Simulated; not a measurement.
# Ni2Ge: relaxation and properties, part 2 of 2

This session takes Ni2Ge and sets out to find the equilibrium cell and compute bands, density of states and charges.

DFT r2SCAN, scalar-relativistic, plane waves, PAW.

## 4. Electronic structure at the relaxed geometry

The input, input.yaml:

```yaml
crystal:
  lattice:
    - [5.0990645428, 0.0, 0.0]
    - [0.0, 3.7860023776, 0.0]
    - [0.0, 0.0, 7.1846232716]
  atoms:
    - { symbol: Ni, position: [0.1707529389, 0.75, 0.4396356365] }
    - { symbol: Ni, position: [0.8292470611, 0.25, 0.5603643635] }
    - { symbol: Ni, position: [0.6707529389, 0.75, 0.0603643635] }
    - { symbol: Ni, position: [0.3292470611, 0.25, 0.9396356365] }
    - { symbol: Ni, position: [0.5437572522, 0.75, 0.7069569773] }
    - { symbol: Ni, position: [0.4562427478, 0.25, 0.2930430227] }
    - { symbol: Ni, position: [0.0437572522, 0.75, 0.7930430227] }
    - { symbol: Ni, position: [0.9562427478, 0.25, 0.2069569773] }
    - { symbol: Ge, position: [0.2125768383, 0.75, 0.1135424574] }
    - { symbol: Ge, position: [0.7874231617, 0.25, 0.8864575426] }
    - { symbol: Ge, position: [0.7125768383, 0.75, 0.3864575426] }
    - { symbol: Ge, position: [0.2874231617, 0.25, 0.6135424574] }
basis:
  ecutwfc: 500
kpoints:
  mp_grid: { grid: [8, 10, 6] }
  band_path:
    path:
      - [[0.0, 0.0, 0.0], [0.5, 0.0, 0.0], [0.5, 0.5, 0.0], [0.0, 0.5, 0.0], [0.0, 0.0, 0.0], [0.0, 0.0, 0.5], [0.5, 0.0, 0.5], [0.5, 0.5, 0.5], [0.0, 0.5, 0.5], [0.0, 0.0, 0.5]]
      - [[0.5, 0.0, 0.0], [0.5, 0.0, 0.5]]
      - [[0.0, 0.5, 0.0], [0.0, 0.5, 0.5]]
      - [[0.5, 0.5, 0.0], [0.5, 0.5, 0.5]]
    npoints: 10
hamiltonian:
  xc: r2scan
scf:
  occupations: { method: gaussian, width: 0.1 }
  n_extra_bands: 30
output:
  forces: true
  stress: true
  eigenvalues: true
  populations: true
  dos: { projected: true, de: 0.02, nscf_kmesh: { grid: [12, 15, 9] } }
  bader: false
  write_density: true
  write_potential: true
  elf: true
  volumetric_format: npy
```

Launch:

```sh
$ dft run input.yaml --threads 2 --pin off --max-ram 5120MiB --backend cpu --events-out ev --progress --plain --runs-dir out
```

What it wrote:

```text
Warning: RAYON_NUM_THREADS=2 ignored (pool sized by the plan → 2); use --threads N
scf.n_extra_bands = 30 over 100 filled bands (N_el = 200.0): the run solves 130 bands
Engine: dft, x86_64-unknown-linux-gnu
Pseudopotentials: kind: paw
Pseudopotential: Ni, paw, valence charge 18, recommended cutoff 500 eV (meta_gga), Ni.paw
Pseudopotential: Ge, paw, valence charge 14, recommended cutoff 500 eV (meta_gga), Ge.paw
Functional definition: r2SCAN
  parameter k0 = 0.174
  parameter k1 = 0.065
  parameter a1 = 4.9479
  exchange = r2scan_x(k0 = k0, k1 = k1, a1 = a1)
  correlation = r2scan_c
Crystal: 12 atoms, lattice volume = 138.700 Å³
Basis set: ecut = 500 eV, 3529 PW (Γ), exchange–correlation on 160×120×216 points (64 copies of the dense FFT grid, shifted against one another)
Bands: 130, of which v1, the nominal top of the filled ones, is band 100 counted from 1 (99 counted from 0)
Symmetry: 8 space group operations
Space group: Pnma (ITA 62), of the structure as read, at distance tolerance 5.2e-5 Å
k-points: 120 of 480
Non-local potential: Ni, projectors of the file, l = 0: 3, l = 1: 2, l = 2: 3, l = 3: 1
Non-local potential: Ge, projectors of the file, l = 0: 2, l = 1: 2, l = 2: 3, l = 3: 1
PAW form: soft (Blöchl's): semilocal exchange-correlation on the pseudo side does not see the compensation charge
PAW frozen core: Ni, regenerated for the run's functional (the file was generated under x = pbe(κ = 0.804, μ = 0.2195149727645171), c = pbe(β = 0.06672455060314922))
PAW frozen core: Ge, regenerated for the run's functional (the file was generated under x = pbe(κ = 0.804, μ = 0.2195149727645171), c = pbe(β = 0.06672455060314922))
PAW one-centre angular grid: Ni, 590 points (default); XC on 160 Gauss nodes
PAW one-centre angular grid: Ge, 590 points (default); XC on 160 Gauss nodes
Initial density: superposition of atomic densities (neutral atoms: chi_scale 0, normalization atom), corrected by the library's trained network
Initial wavefunctions: pseudopotential atomic-orbital guess
Functional: x = r2scan, c = r2scan; τ floored in thin density (d = 2e-4 eV/Å³)
SCF iter   1: F=—  HF=-63976.555963 eV  |F-HF|=—  |Δ(HF+E_count)|=         —  Δρ=2.58e-2  dr2=6.07e-1  dr2_τ=3.69e-1  ethr=1.77e-3  ⟨swp⟩=5.1  Hψ=54723  notcnv=0  defer=682
preconditioner: auto → Kerker (q_TF=auto, 2.900 Å⁻¹)  [metal: Δε(μ)=0.003 eV  Ē_g=17.594 eV  σ=0.100 eV  W_gap=0.02  n_scr=56 (ndim 8)  ℏωp=36.8 eV  f_vac=0.000  D(μ)=5.79/eV (n_scr^D=52)]
SCF iter   2: F=—  HF=-63977.091354 eV  |F-HF|=—  |Δ(HF+E_count)|=   5.35e-1  Δρ=1.60e-2  dr2=2.36e-1  dr2_τ=5.62e-3  ethr=3.04e-4  ⟨swp⟩=2.9  Hψ=31075  notcnv=0  defer=2732
SCF iter   3: F=—  HF=-63977.090985 eV  |F-HF|=—  |Δ(HF+E_count)|=   3.69e-4  Δρ=1.96e-2  dr2=4.02e-1  dr2_τ=1.63e-3  ethr=1.18e-4  ⟨swp⟩=2.1  Hψ=24733  notcnv=0  defer=2732
SCF iter   4: F=—  HF=-63977.062099 eV  |F-HF|=—  |Δ(HF+E_count)|=   2.89e-2  Δρ=5.06e-3  dr2=2.55e-2  dr2_τ=1.82e-4  ethr=1.18e-4  ⟨swp⟩=2.0  Hψ=16098  notcnv=0  defer=2732
SCF iter   5: F=—  HF=-63977.057789 eV  |F-HF|=—  |Δ(HF+E_count)|=   4.31e-3  Δρ=1.95e-3  dr2=2.00e-3  dr2_τ=5.46e-5  ethr=1.27e-5  ⟨swp⟩=2.0  Hψ=22019  notcnv=0  defer=2732
SCF iter   6: F=—  HF=-63977.059035 eV  |F-HF|=—  |Δ(HF+E_count)|=   1.25e-3  Δρ=8.44e-4  dr2=4.40e-4  dr2_τ=8.77e-6  ethr=1.00e-6  ⟨swp⟩=2.0  Hψ=23041  notcnv=0  defer=2728
SCF iter   7: F=—  HF=-63977.059590 eV  |F-HF|=—  |Δ(HF+E_count)|=   5.55e-4  Δρ=2.31e-4  dr2=6.12e-5  dr2_τ=1.44e-6  ethr=2.20e-7  ⟨swp⟩=2.0  Hψ=24798  notcnv=0  defer=2728
SCF iter   8: F=—  HF=-63977.059621 eV  |F-HF|=—  |Δ(HF+E_count)|=   3.16e-5  Δρ=1.20e-4  dr2=1.52e-5  dr2_τ=6.39e-8  ethr=3.06e-8  ⟨swp⟩=2.3  Hψ=21267  notcnv=0  defer=2728
SCF iter   9: F=—  HF=-63977.059622 eV  |F-HF|=—  |Δ(HF+E_count)|=   3.34e-7  Δρ=4.21e-5  dr2=1.94e-6  dr2_τ=1.02e-8  ethr=7.59e-9  ⟨swp⟩=2.0  Hψ=21477  notcnv=0  defer=2728
SCF iter  10: F=—  HF=-63977.059622 eV  |F-HF|=—  |Δ(HF+E_count)|=   1.20e-7  Δρ=1.61e-5  dr2=3.14e-7  dr2_τ=1.53e-9  ethr=9.68e-10  ⟨swp⟩=2.0  Hψ=24501  notcnv=0  defer=2728
SCF iter  11: F=—  HF=-63977.059622 eV  |F-HF|=—  |Δ(HF+E_count)|=   5.11e-9  Δρ=1.16e-5  dr2=1.57e-7  dr2_τ=4.63e-10  ethr=5.00e-11  ⟨swp⟩=13.6  Hψ=120509  notcnv=0
SCF iter  12: F=—  HF=-63977.059622 eV  |F-HF|=—  |Δ(HF+E_count)|=   5.09e-9  Δρ=1.35e-5  dr2=1.83e-7  dr2_τ=6.78e-10  ethr=5.00e-11  ⟨swp⟩=7.9  Hψ=95088  notcnv=0
SCF iter  13: F=-63977.059622 eV  HF=-63977.059622 eV  |F-HF|=4.81e-8  |Δ(HF+E_count)|=   8.16e-9  Δρ=7.06e-6  dr2=5.13e-8  dr2_τ=2.88e-10  ethr=5.00e-11  ⟨swp⟩=6.1  Hψ=88962  notcnv=0
SCF 1 converged in 13 iterations: F = -63977.059622 eV  dr2 = 5.13e-8
NSCF: frozen V_eff on 124 k-points
NSCF: frozen V_eff on 280 k-points
```

Run time: 16 min. Hardware: 2 threads of Intel Xeon at 2.50GHz (Skylake/Cascade Lake), shared host.

It was stopped at the time limit.

## 5. Results

What follows sums up all 2 parts. Changes of volume or cell count from the first structure of part 1.

```
                                                               quantity                                                                      value
                                                           relaxed cell  a = 5.099 Å, b = 3.786 Å, c = 7.185 Å, α = 90.00°, β = 90.00°, γ = 90.00°
                                                   space group (0.01 Å)                                                              Pnma (No. 62)
                                                                 volume                                                              11.56 Å³/atom
formation energy (elements from runs with the same settings, not shown)                                                              -0.26 eV/atom
```

The volume hardly moved (+0.1 %). A spin-polarised run here lost its starting moments, which speaks against magnetism, though one start doesn't rule it out.
